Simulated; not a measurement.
# GaN: Se on a N site, part 2 of 4

Aim: put Se on a N site into a supercell of GaN, relax it, and see where its spin, its levels and any extra charge sit.

DFT PBE, scalar-relativistic, plane waves, PAW.

### 4 The neutral defect

The COD entry's cell or inner coordinates are ideal or old and differ from later refinements, so a difference from it is no clean test against experiment.

Input file input.yaml:

```yaml
crystal:
  lattice:
    - [-4.77, 2.753961, 5.166]
    - [4.77, -2.753961, 5.166]
    - [4.77, 8.261882, -5.166]
  atoms:
    - { symbol: Ga, position: [0.7938083615, 0.1255406571, -0.0001469155], spin: 0.2 }
    - { symbol: Ga, position: [0.3299935566, 0.6643828032, -0.000124086] }
    - { symbol: Ga, position: [0.1678355782, 0.0054603763, 0.1708827535] }
    - { symbol: Ga, position: [0.670479488, 0.4973476347, 0.1669412853] }
    - { symbol: Ga, position: [0.5014434001, 0.8369902937, 0.3365417902] }
    - { symbol: Ga, position: [0.0019276406, 0.3342079301, 0.3346681832] }
    - { symbol: Ga, position: [0.83422106, 0.6667943069, 0.4993769869] }
    - { symbol: Ga, position: [0.3347154772, 0.1673040923, 0.5003274294] }
    - { symbol: Ga, position: [0.1648001143, 0.5003126459, 0.6631988046] }
    - { symbol: Ga, position: [0.6671269034, -0.0006136657, 0.6650459901] }
    - { symbol: Ga, position: [0.5034039535, 0.3302440685, 0.8327908082] }
    - { symbol: Ga, position: [-0.0031600876, 0.8344371312, 0.8287999468] }
    - { symbol: Ga, position: [0.4048188089, 0.0801770115, -0.0001518406] }
    - { symbol: Ga, position: [0.896180235, 0.6326188574, -0.0001490458], spin: 0.2 }
    - { symbol: Ga, position: [0.7428011357, 0.9145566705, 0.1707965056] }
    - { symbol: Ga, position: [0.2915611192, 0.4300610271, 0.1970807885], spin: 0.2 }
    - { symbol: Ga, position: [0.0858258802, 0.7500735864, 0.3338226031] }
    - { symbol: Ga, position: [0.5907440456, 0.2504281372, 0.3382116069] }
    - { symbol: Ga, position: [0.4228105185, 0.5844028267, 0.5047915936] }
    - { symbol: Ga, position: [0.9179273641, 0.0794726573, 0.4949408987] }
    - { symbol: Ga, position: [0.7518638229, 0.4160863422, 0.6658724256] }
    - { symbol: Ga, position: [0.2523908998, 0.9120893685, 0.6614749935] }
    - { symbol: Ga, position: [0.0943561179, 0.2328707659, 0.8026435075], spin: 0.2 }
    - { symbol: Ga, position: [0.5719131641, 0.7435893153, 0.8289353188] }
    - { symbol: Se, position: [0.0165149998, 0.3551100212, -0.0001357292], spin: 0.2 }
    - { symbol: "N", position: [0.5193301353, 0.8553929649, -0.0001499948] }
    - { symbol: "N", position: [0.3620339269, 0.1872394398, 0.1731040984] }
    - { symbol: "N", position: [0.8534327843, 0.6919860519, 0.1716097453] }
    - { symbol: "N", position: [0.6875666428, 0.0222607521, 0.3357411881] }
    - { symbol: "N", position: [0.1932818801, 0.5258142704, 0.3413278451] }
    - { symbol: "N", position: [0.0223409287, 0.8536887473, 0.4987100868] }
    - { symbol: "N", position: [0.5234929204, 0.3548576737, 0.5009851687] }
    - { symbol: "N", position: [0.3517142051, 0.6864200187, 0.6640187914] }
    - { symbol: "N", position: [0.8518346468, 0.1843357451, 0.6583901933] }
    - { symbol: "N", position: [0.6816967483, 0.5201716228, 0.8280831042] }
    - { symbol: "N", position: [0.1888089207, 0.014011481, 0.8265767842] }
    - { symbol: "N", position: [0.5925551604, 0.2680979633, -0.0001233485] }
    - { symbol: "N", position: [0.1085828541, 0.7851127448, -0.0001661577] }
    - { symbol: "N", position: [0.9356426452, 0.1004298509, 0.1725951961] }
    - { symbol: "N", position: [0.4479031274, 0.611430747, 0.1699581081] }
    - { symbol: "N", position: [0.2722946543, 0.9383920813, 0.3339692307] }
    - { symbol: "N", position: [0.7740044841, 0.4382128155, 0.3340258495] }
    - { symbol: "N", position: [0.6065289147, 0.7708262189, 0.5000072124] }
    - { symbol: "N", position: [0.1064011155, 0.2707058027, 0.4997108217] }
    - { symbol: "N", position: [0.9381908135, 0.6042552379, 0.665741856] }
    - { symbol: "N", position: [0.4398499219, 0.1040627405, 0.6656773696] }
    - { symbol: "N", position: [0.2778220762, 0.4413571601, 0.8297824709] }
    - { symbol: "N", position: [0.7629303328, 0.9276674705, 0.8271182174] }
magnetization:
  spin_polarized: true
basis:
  ecutwfc: 420
  fft_grid_basis: typed
kpoints:
  mp_grid: { grid: [2, 2, 2] }
hamiltonian:
  xc: pbe
  pseudopotentials: { kind: paw }
scf:
  occupations: { method: gaussian, width: 0.05 }
output:
  forces: true
  stress: false
  eigenvalues: true
  bader: true
  write_density: true
  volumetric_format: npy
  populations: true
```

The run is started by

```
$ dft run input.yaml --threads 8 --pin off --max-ram 16384MiB --backend cpu --events-out ev --progress --plain --runs-dir out
```

The program printed:

```text
Warning: RAYON_NUM_THREADS=8 ignored (pool sized by the plan → 8); use --threads N
[... 10 set-up lines as earlier in the session ...]
Crystal: 48 atoms, lattice volume = 542.901 Å³
Basis set: ecut = 420 eV, 10589 PW (Γ), exchange–correlation on 108×108×150 points (8 copies of the dense FFT grid, shifted against one another)
Bands: 270, of which v1, the nominal top of the filled ones, is band 222 counted from 1 (221 counted from 0)
[... 2 set-up lines as earlier in the session ...]
Magnetic group: BNS 1.1 (UNI 1), of the structure as read, at distance tolerance 8.2e-5 Å
k-points: 8
[... 7 set-up lines as earlier in the session ...]
Initial density: superposition of atomic densities (chi_scale 0.1, normalization cell, long waves kept (reshape's long-wave potential 0.10 eV rms))
Starting moments: Σ|m| = 1 μB on 5 of 48 sites
[... 2 set-up lines as earlier in the session ...]
SCF iter   1: F=—  HF=-105127.179587 eV  |F-HF|=—  |Δ(HF+E_count)|=         —  Δρ=5.52e-2 (↑5.30e-2 ↓5.52e-2)  dr2=6.10e1  dr2_m=3.88e-1  M=0.038 μB ∫|m|=0.068 μB  β_m=0.30  ethr=3.10e-3  ⟨swp⟩=5.9  Hψ=17703  notcnv=0  defer=42
preconditioner: auto → Kerker (q_TF=auto, 2.637 Å⁻¹)  [metal: Δε(μ)=0.013 eV  Ē_g=16.965 eV  σ=0.050 eV  W_gap=0.15  n_scr=172 (ndim 8)  ℏωp=33.2 eV  f_vac=0.000  D(μ)=5.73/eV (n_scr^D=28)]
spin=Collinear: Kerker preconditioning applied to the charge; magnetization (m = ρ↑ − ρ↓) channel mixes plain (no charge-response kernel on spin).
SCF iter   2: F=—  HF=-105116.225958 eV  |F-HF|=—  |Δ(HF+E_count)|=    1.10e1  Δρ=3.44e-2 (↑3.27e-2 ↓3.44e-2)  dr2=2.30e1  dr2_m=1.93e-1  M=0.035 μB ∫|m|=0.058 μB  β_m=0.30  ethr=3.10e-3  ⟨swp⟩=2.0  Hψ=5955  notcnv=0  defer=655
SCF iter   3: F=—  HF=-105110.597913 eV  |F-HF|=—  |Δ(HF+E_count)|=    5.63e0  Δρ=1.51e-2 (↑1.45e-2 ↓1.51e-2)  dr2=2.58e0  dr2_m=9.54e-2  M=0.038 μB ∫|m|=0.056 μB  β_m=0.30  ethr=3.10e-3  ⟨swp⟩=3.0  Hψ=9116  notcnv=0  defer=658
SCF iter   4: F=—  HF=-105110.212817 eV  |F-HF|=—  |Δ(HF+E_count)|=   3.85e-1  Δρ=4.82e-3 (↑4.82e-3 ↓4.28e-3)  dr2=2.17e-1  dr2_m=4.73e-2  M=0.039 μB ∫|m|=0.052 μB  β_m=0.30  ethr=5.82e-4  ⟨swp⟩=2.0  Hψ=4596  notcnv=0  defer=658
SCF iter   5: F=—  HF=-105110.254484 eV  |F-HF|=—  |Δ(HF+E_count)|=   4.17e-2  Δρ=3.98e-3 (↑3.98e-3 ↓3.46e-3)  dr2=1.20e-1  dr2_m=2.35e-2  M=0.041 μB ∫|m|=0.051 μB  β_m=0.30  ethr=4.90e-5  ⟨swp⟩=1.2  Hψ=3669  notcnv=0  defer=658
SCF iter   6: F=—  HF=-105110.308957 eV  |F-HF|=—  |Δ(HF+E_count)|=   5.45e-2  Δρ=1.69e-3 (↑1.61e-3 ↓1.69e-3)  dr2=7.09e-3  dr2_m=1.16e-2  M=0.043 μB ∫|m|=0.051 μB  β_m=0.30  ethr=2.71e-5  ⟨swp⟩=2.0  Hψ=7284  notcnv=0  defer=658
Mixer restart at iter 6: flushing history
spin-set hold released at iteration 6 (site moments contracting): the magnetisation degrees of freedom join the quasi-Newton model from the next iteration; the mixer history was flushed
SCF iter   7: F=—  HF=-105110.311337 eV  |F-HF|=—  |Δ(HF+E_count)|=   2.38e-3  Δρ=1.20e-3 (↑1.14e-3 ↓1.20e-3)  dr2=4.57e-3  dr2_m=5.80e-3  M=0.046 μB ∫|m|=0.053 μB  β_m=0.64  ethr=1.60e-6  ⟨swp⟩=2.0  Hψ=4371  notcnv=0  defer=658
SCF iter   8: F=—  HF=-105110.315479 eV  |F-HF|=—  |Δ(HF+E_count)|=   4.14e-3  Δρ=1.89e-4 (↑1.80e-4 ↓1.89e-4)  dr2=1.44e-3  dr2_m=2.20e-5  M=0.062 μB ∫|m|=0.068 μB  β_m=0.61  ethr=1.03e-6  ⟨swp⟩=2.0  Hψ=6957  notcnv=0  defer=658
SCF iter   9: F=—  HF=-105110.315506 eV  |F-HF|=—  |Δ(HF+E_count)|=   2.73e-5  Δρ=1.17e-4 (↑1.17e-4 ↓9.71e-5)  dr2=7.88e-4  dr2_m=1.77e-5  M=0.072 μB ∫|m|=0.078 μB  β_m=0.80  ethr=3.25e-7  ⟨swp⟩=2.0  Hψ=6654  notcnv=0  defer=658
[... 2 lines left out ...]
SCF iter  12: F=—  HF=-105110.316495 eV  |F-HF|=—  |Δ(HF+E_count)|=   7.05e-4  Δρ=7.56e-5 (↑7.56e-5 ↓6.80e-5)  dr2=9.09e-6  dr2_m=2.47e-5  M=0.168 μB ∫|m|=0.186 μB  β_m=0.93  ethr=7.80e-9  ⟨swp⟩=2.7  Hψ=8325  notcnv=0  defer=658
SCF iter  13: F=—  HF=-105110.316666 eV  |F-HF|=—  |Δ(HF+E_count)|=   1.71e-4  Δρ=6.02e-5 (↑6.02e-5 ↓4.77e-5)  dr2=7.18e-6  dr2_m=1.40e-5  M=0.189 μB ∫|m|=0.211 μB  β_m=0.97  ethr=2.05e-9  ⟨swp⟩=3.1  Hψ=8477  notcnv=0  defer=658
SCF iter  14: F=—  HF=-105110.316774 eV  |F-HF|=—  |Δ(HF+E_count)|=   1.08e-4  Δρ=2.92e-5 (↑2.92e-5 ↓2.08e-5)  dr2=8.09e-6  dr2_m=2.60e-6  M=0.207 μB ∫|m|=0.232 μB  β_m=0.98  ethr=1.62e-9  ⟨swp⟩=3.2  Hψ=9080  notcnv=0  defer=658
SCF iter  15: F=—  HF=-105110.316789 eV  |F-HF|=—  |Δ(HF+E_count)|=   1.52e-5  Δρ=1.55e-5 (↑1.10e-5 ↓1.55e-5)  dr2=5.10e-6  dr2_m=6.66e-7  M=0.218 μB ∫|m|=0.247 μB  β_m=0.99  ethr=1.62e-9  ⟨swp⟩=3.2  Hψ=8455  notcnv=0  defer=658
SCF iter  16: F=—  HF=-105110.316789 eV  |F-HF|=—  |Δ(HF+E_count)|=   2.60e-7  Δρ=1.39e-5 (↑1.39e-5 ↓1.09e-5)  dr2=2.07e-6  dr2_m=5.58e-7  M=0.212 μB ∫|m|=0.239 μB  β_m=0.76  ethr=1.15e-9  ⟨swp⟩=3.0  Hψ=7874  notcnv=0  defer=658
SCF iter  17: F=—  HF=-105110.316785 eV  |F-HF|=—  |Δ(HF+E_count)|=   3.86e-6  Δρ=1.50e-5 (↑1.50e-5 ↓1.49e-5)  dr2=3.81e-7  dr2_m=1.09e-6  M=0.211 μB ∫|m|=0.237 μB  β_m=0.73  ethr=4.68e-10  ⟨swp⟩=2.1  Hψ=7130  notcnv=0  defer=658
SCF iter  18: F=—  HF=-105110.316791 eV  |F-HF|=—  |Δ(HF+E_count)|=   5.76e-6  Δρ=2.15e-6 (↑2.15e-6 ↓1.89e-6)  dr2=2.19e-7  dr2_m=1.11e-8  M=0.215 μB ∫|m|=0.243 μB  β_m=0.80  ethr=8.60e-11  ⟨swp⟩=3.3  Hψ=9861  notcnv=0  defer=658
SCF iter  19: F=—  HF=-105110.316791 eV  |F-HF|=—  |Δ(HF+E_count)|=   4.64e-8  Δρ=1.92e-6 (↑1.92e-6 ↓1.55e-6)  dr2=1.10e-7  dr2_m=7.71e-9  M=0.215 μB ∫|m|=0.244 μB  β_m=0.69  ethr=4.95e-11  ⟨swp⟩=2.2  Hψ=7131  notcnv=0  defer=658
SCF iter  20: F=—  HF=-105110.316791 eV  |F-HF|=—  |Δ(HF+E_count)|=   1.09e-8  Δρ=7.61e-7 (↑5.46e-7 ↓7.61e-7)  dr2=2.65e-8  dr2_m=1.29e-9  M=0.215 μB ∫|m|=0.243 μB  β_m=0.84  ethr=2.26e-11  ⟨swp⟩=11.6  Hψ=20260  notcnv=0
SCF iter  21: F=-105110.316791 eV  HF=-105110.316791 eV  |F-HF|=6.14e-9  |Δ(HF+E_count)|=   7.36e-9  Δρ=3.56e-7 (↑3.20e-7 ↓3.56e-7)  dr2=7.82e-9  dr2_m=2.32e-10  M=0.215 μB ∫|m|=0.243 μB  ethr=5.99e-12  ⟨swp⟩=3.1  Hψ=11192  notcnv=0
SCF 1 converged in 21 iterations: F = -105110.316791 eV  dr2 = 7.82e-9
SCF converged after 21 iterations
Magnetization: 0.2150 μB (221.6075 up, 221.3925 down)
Absolute magnetization: 0.2411 μB (∫|ρ↑−ρ↓|, with the PAW one-centre terms)
Spin contamination: 0.0008 ħ² per cell (⟨S²⟩ above its minimum at these occupations)
Per-site moments (μB) at R_I (Å): [(0.0005150233747450552, 0.7875441733264876), (0.00439500432742114, 0.805523218450346), (1.2395216273285023e-5, 0.797012445751866), (0.0007041358465274869, 0.7953456832445073), (0.00010074298738737087, 0.7931453792962111), (0.0011761961891410008, 0.7983638629639497), (-8.196759368954437e-7, 0.7988709850120295), (-6.745387907438902e-7, 0.798857650122958), (0.00010085321163224595, 0.7931607238050711), (0.0011776528810349966, 0.7983707639541219), (0.000703228403884654, 0.7953556737257123), (1.2678270413014075e-5, 0.7970328059792998), (0.0004548716325813816, 0.796680364799176), (0.0061800675747160335, 0.7873881775850954), (0.0008538733362528469, 0.7847443682922451), (0.00012014097773866619, 0.7838328213741584), (0.000604264974678418, 0.7974038523486334), (0.00016916566790068678, 0.7878607243925044), (9.071662542783905e-5, 0.7887213977247158), (9.098818880535341e-5, 0.7887247004918545), (0.0006040400911119664, 0.7974167687993937), (0.00016945757807739585, 0.7878815261237259), (0.00011987883348712863, 0.7838174691890945), (0.0008570088717378462, 0.7847351903628171), (3.213205471615572e-5, 0.956557033906249), (0.006704029064356719, 0.8053114725933831), (0.002797703598907715, 0.784566640161505), (0.008818405824923737, 0.7873887116947164), (0.0001493585063272148, 0.7847443682922451), (0.002915998067324211, 0.7838328213741584), (0.0010007934828152835, 0.7962999716009598), (0.0009998017111737768, 0.7962973367594806), (0.0001482831915824442, 0.7847351903628171), (0.0029164151887145847, 0.7838174691890945), (0.008823750921786559, 0.7873881775850954), (0.002798443204032341, 0.7845548249600918), (0.0029333991889597295, 0.7911022091818627), (0.006035656657507448, 0.7894444908127027), (0.007215552664524379, 0.7875441733264876), (0.003164819414095426, 0.7868029477023148), (0.0007768352490842375, 0.7970449262652861), (0.003140954856536518, 0.7982929056240573), (0.0009484046162273893, 0.7972626715415129), (0.0009487591306257148, 0.7972694907308621), (0.0007774115059598263, 0.7970715914008663), (0.003138054806194459, 0.7983017317748763), (0.003161948108772239, 0.7867661889466189), (0.007220427154747476, 0.7875736126172287)]
Free energy (F): -105110.316791 eV
Harris-Foulkes:  -105110.316791 eV  (|F-HF|=6.14e-9)
Internal energy: -105110.314417 eV  (E = F + TS)
E sigma→0 (E₀):  -105110.315604 eV
Entropy (-TS):   -0.002374 eV (-0.049 meV/atom)
Fermi energy:    13.925190 eV
--- Per-component energies (eV) ---
  E_band       = -263.220244
  E_kinetic    = 5962.404123
  E_local      = -48264.882777  (includes V_loc(G=0)·N_el)
  E_nonlocal   = 10742.723392
  E_hartree    = 22400.359349
  E_xc         = -3153.938937
  E_vxc        = -3265.585873  (∫ρ·V_xc dr)
  E_paw        = -52662.153982  (= ΣΔE_a)
  E_vpaw       = -10238.594702  (= ΣTr[D̂ρ^β])
  E_aug_tail   = -0.000519  (compensation charges beyond the density's cutoff)
  E_ewald      = -40134.825067
  E_smearing   = -0.002374  (= −TS)
  E_closure    = -0.000000  (closes the sum)
  Σ components = -105110.316791   (vs F -105110.316791, Δ=0.00e0)
--- Forces (eV/Å), atoms counted from 1 ---
  atom   1  Ga    -0.00577431     0.00286355     0.00560490
  atom   2  Ga     0.00957567    -0.00678540     0.00704171
  atom   3  Ga    -0.00803912    -0.01024915    -0.00922197
  atom   4  Ga    -0.00409334    -0.00231966     0.00732695
  atom   5  Ga    -0.00282095    -0.00224031     0.00574626
  atom   6  Ga    -0.00598105    -0.00209272    -0.00237340
  atom   7  Ga    -0.00201934     0.00450549    -0.00684174
  atom   8  Ga    -0.00479242     0.00029785    -0.00710735
  atom   9  Ga     0.00215087     0.00143044     0.00653141
  atom  10  Ga    -0.00118685     0.00655456    -0.00219459
  atom  11  Ga     0.00060606     0.00389599     0.00831446
  atom  12  Ga     0.00568342     0.01204510    -0.00987670
  atom  13  Ga    -0.00082631     0.00053857    -0.01642133
  atom  14  Ga     0.03398831    -0.02005609     0.00695133
  atom  15  Ga    -0.03025216    -0.00344016     0.00703884
  atom  16  Ga    -0.00678532    -0.01396083    -0.01020985
  atom  17  Ga     0.00132281    -0.00738877    -0.00455337
  atom  18  Ga     0.00074056    -0.00227756     0.00080937
  atom  19  Ga     0.00579168     0.00418622     0.00123668
  atom  20  Ga     0.00009871    -0.00822126     0.00048867
  atom  21  Ga     0.00656135     0.00255479    -0.00486386
  atom  22  Ga     0.00072437     0.00176374     0.00021417
  atom  23  Ga     0.00919262     0.01321546    -0.01172026
  atom  24  Ga    -0.01163897     0.02633607     0.00690961
  atom  25  Se    -0.02002666     0.01096841    -0.00550650
  atom  26  N     -0.00277632     0.00331603    -0.00370266
  atom  27  N      0.00605040     0.00363765     0.00457580
  atom  28  N      0.01810762     0.02528095    -0.01492018
  atom  29  N      0.00367848     0.00166237     0.00068256
  atom  30  N     -0.00080724     0.00114374     0.00195983
  atom  31  N      0.00460600     0.00423744    -0.00069868
  atom  32  N     -0.00113090    -0.00551815    -0.00209828
  atom  33  N     -0.00149474    -0.00626979    -0.00045049
  atom  34  N     -0.00100964    -0.00033566     0.00142167
  atom  35  N     -0.00960645    -0.02836368    -0.01524197
  atom  36  N      0.00176898    -0.00543289     0.00228978
  atom  37  N      0.00465332    -0.00483399    -0.00172721
  atom  38  N     -0.00508068     0.00544277     0.00836606
  atom  39  N      0.01125038     0.00797771     0.01810827
  atom  40  N      0.00205748    -0.00121708     0.00413864
  atom  41  N      0.00281283     0.00824502     0.00224101
  atom  42  N      0.00386399     0.00403794    -0.00263204
  atom  43  N     -0.00246399    -0.00245561     0.00083326
  atom  44  N      0.00047588     0.00412391    -0.00083100
  atom  45  N     -0.00635535    -0.00756637     0.00396502
  atom  46  N     -0.00193226    -0.00503807    -0.00355854
  atom  47  N      0.00042621     0.00015498     0.00467597
  atom  48  N      0.00071378    -0.01435791     0.01928317
  max |Σ_I F_I| component: 7.43e-6 eV/Å
--- Band table (eV; the first three rows and the last of 16) ---
[... 4 lines left out ...]
--- Löwdin populations: 48 sites ---
  site symbol       q [e]    m [muB]
     0     Ga     12.3441     0.0085
     1     Ga     12.2465     0.0141
     2     Ga     12.2264     0.0002
     3     Ga     12.2296     0.0028
     4     Ga     12.2262     0.0008
     5     Ga     12.2361     0.0053
     6     Ga     12.2284     0.0002
     7     Ga     12.2285     0.0002
     8     Ga     12.2262     0.0008
     9     Ga     12.2361     0.0053
    10     Ga     12.2296     0.0028
    11     Ga     12.2263     0.0002
    12     Ga     12.2247     0.0033
    13     Ga     12.3685     0.0395
    14     Ga     12.2394     0.0072
    15     Ga     12.3510     0.0023
    16     Ga     12.2246     0.0024
    17     Ga     12.2300     0.0012
    18     Ga     12.2322     0.0002
    19     Ga     12.2322     0.0002
    20     Ga     12.2245     0.0024
    21     Ga     12.2300     0.0012
    22     Ga     12.3510     0.0023
    23     Ga     12.2394     0.0073
    24     Se     15.9452    -0.0008
    25      N      5.7473     0.0110
    26      N      5.7429     0.0033
    27      N      5.7428     0.0116
    28      N      5.7452    -0.0001
    29      N      5.7417     0.0032
    30      N      5.7433     0.0012
    31      N      5.7434     0.0012
    32      N      5.7452    -0.0001
    33      N      5.7417     0.0032
    34      N      5.7428     0.0117
    35      N      5.7429     0.0033
    36      N      5.7425     0.0028
    37      N      5.7415     0.0095
    38      N      5.7449     0.0098
    39      N      5.7428     0.0036
    40      N      5.7422     0.0009
    41      N      5.7423     0.0034
    42      N      5.7431     0.0010
    43      N      5.7431     0.0010
    44      N      5.7422     0.0009
    45      N      5.7423     0.0034
    46      N      5.7428     0.0036
    47      N      5.7449     0.0098
  spilling = 0.002098 (of n_electrons = 443.000000)
--- Bader charges: 48 sites ---
  site symbol  charge [e]  shift [e]    m [muB]
     0     Ga      1.4660     0.0115     0.0046
     1     Ga      1.5451     0.0114     0.0127
     2     Ga      1.5669     0.0130     0.0017
     3     Ga      1.5680     0.0130     0.0021
     4     Ga      1.5684     0.0133     0.0006
     5     Ga      1.5586     0.0128     0.0036
     6     Ga      1.5623     0.0127     0.0003
     7     Ga      1.5623     0.0127     0.0003
     8     Ga      1.5684     0.0133     0.0006
     9     Ga      1.5586     0.0128     0.0036
    10     Ga      1.5679     0.0130     0.0021
    11     Ga      1.5669     0.0130     0.0017
    12     Ga      1.5695     0.0127     0.0024
    13     Ga      1.4122     0.0115     0.0341
    14     Ga      1.5496     0.0129     0.0081
    15     Ga      1.4499     0.0120     0.0008
    16     Ga      1.5702     0.0131     0.0021
    17     Ga      1.5655     0.0134     0.0007
    18     Ga      1.5623     0.0134     0.0004
    19     Ga      1.5623     0.0134     0.0004
    20     Ga      1.5702     0.0131     0.0021
    21     Ga      1.5655     0.0134     0.0007
    22     Ga      1.4499     0.0120     0.0008
    23     Ga      1.5496     0.0129     0.0082
    24     Se     -0.8599     0.0052     0.0003
    25      N     -1.5821     0.0115     0.0135
    26      N     -1.5702     0.0135     0.0036
    27      N     -1.5671     0.0135     0.0131
    28      N     -1.5813     0.0140     0.0005
    29      N     -1.5683     0.0131     0.0038
    30      N     -1.5765     0.0132     0.0015
    31      N     -1.5765     0.0132     0.0015
    32      N     -1.5813     0.0140     0.0005
    33      N     -1.5683     0.0131     0.0038
    34      N     -1.5671     0.0135     0.0131
    35      N     -1.5703     0.0135     0.0036
    36      N     -1.5676     0.0129     0.0031
    37      N     -1.5649     0.0124     0.0126
    38      N     -1.5713     0.0129     0.0123
    39      N     -1.5684     0.0127     0.0041
    40      N     -1.5739     0.0131     0.0011
    41      N     -1.5768     0.0131     0.0040
    42      N     -1.5766     0.0132     0.0015
    43      N     -1.5766     0.0132     0.0015
    44      N     -1.5739     0.0131     0.0011
    45      N     -1.5768     0.0131     0.0040
    46      N     -1.5684     0.0127     0.0041
    47      N     -1.5713     0.0129     0.0123
  estimated error of the sums over rays = 5.7e-4 e
```

It took 4.1 min on 8 threads of Arm Neoverse N1, shared host; peak memory 5.7 GiB.

Density of the defect cell less that of the perfect one in a lattice plane of the grid's cell (edges 7.55 and 7.55 Å, at 1.000 of the third edge), which holds Ga and Se and N.

Values in e/Å³, 12 rows by 12 columns:
```
  0.03   0.11   0.09   0.02   0.05   0.03   0.08  -0.01   0.01   0.00   0.06   0.04
  0.06   0.52   0.53   0.05   0.01   0.00   0.00  -0.11   0.01   0.01   0.08   0.02
  0.02  -0.27  -0.13   0.02  -0.10  -0.10  -0.06  -0.02  -0.01  -0.01   0.14   0.26
  0.08  -0.30  -0.10   0.21  -0.41  -0.16  -0.01  -0.01   0.04   0.14   2.13  19.91
 -0.98  -0.11   0.02   0.13   0.12  -0.02   0.00   0.01   0.04   0.00   0.49 -40.31
  0.04   0.16   0.06   0.03  -0.02   0.00  -0.01   0.00  -0.01  -0.05  -0.34  -1.11
  3.99   0.75   0.06  -0.03   0.02   0.01   0.00  -0.01  -0.04  -0.03   0.03   0.16
 27.44   2.08   0.11  -0.05   0.03   0.01   0.10   0.02  -0.33  -0.06  -0.02   0.56
  0.34   0.10  -0.04  -0.03   0.01   0.02   0.28   0.05  -0.48  -0.25  -1.14  -0.11
 -0.07   0.03   0.05   0.03   0.14  -0.15  -0.13   0.05  -0.03   3.90 -40.59  -1.17
  0.00   0.04   0.04   0.00   1.25  -3.70  -0.39  -0.02   0.08   6.19   4.89  -0.15
 -0.02   0.00   0.01   0.08   0.29   0.09  -0.11   0.02   0.11   0.12  -0.03   0.04
```
Columns run along the first of these edges and rows up along the second, over one cell in 12 and 12 even steps from the bottom left corner. Atoms in the plane (fractional): Ga at (0.79, 0.13), Ga at (0.33, 0.66), Ga at (0.40, 0.08), Ga at (0.90, 0.63), Se at (0.02, 0.36), N at (0.52, 0.86), N at (0.59, 0.27), N at (0.11, 0.79).

(Continued in part 3 of 4.)
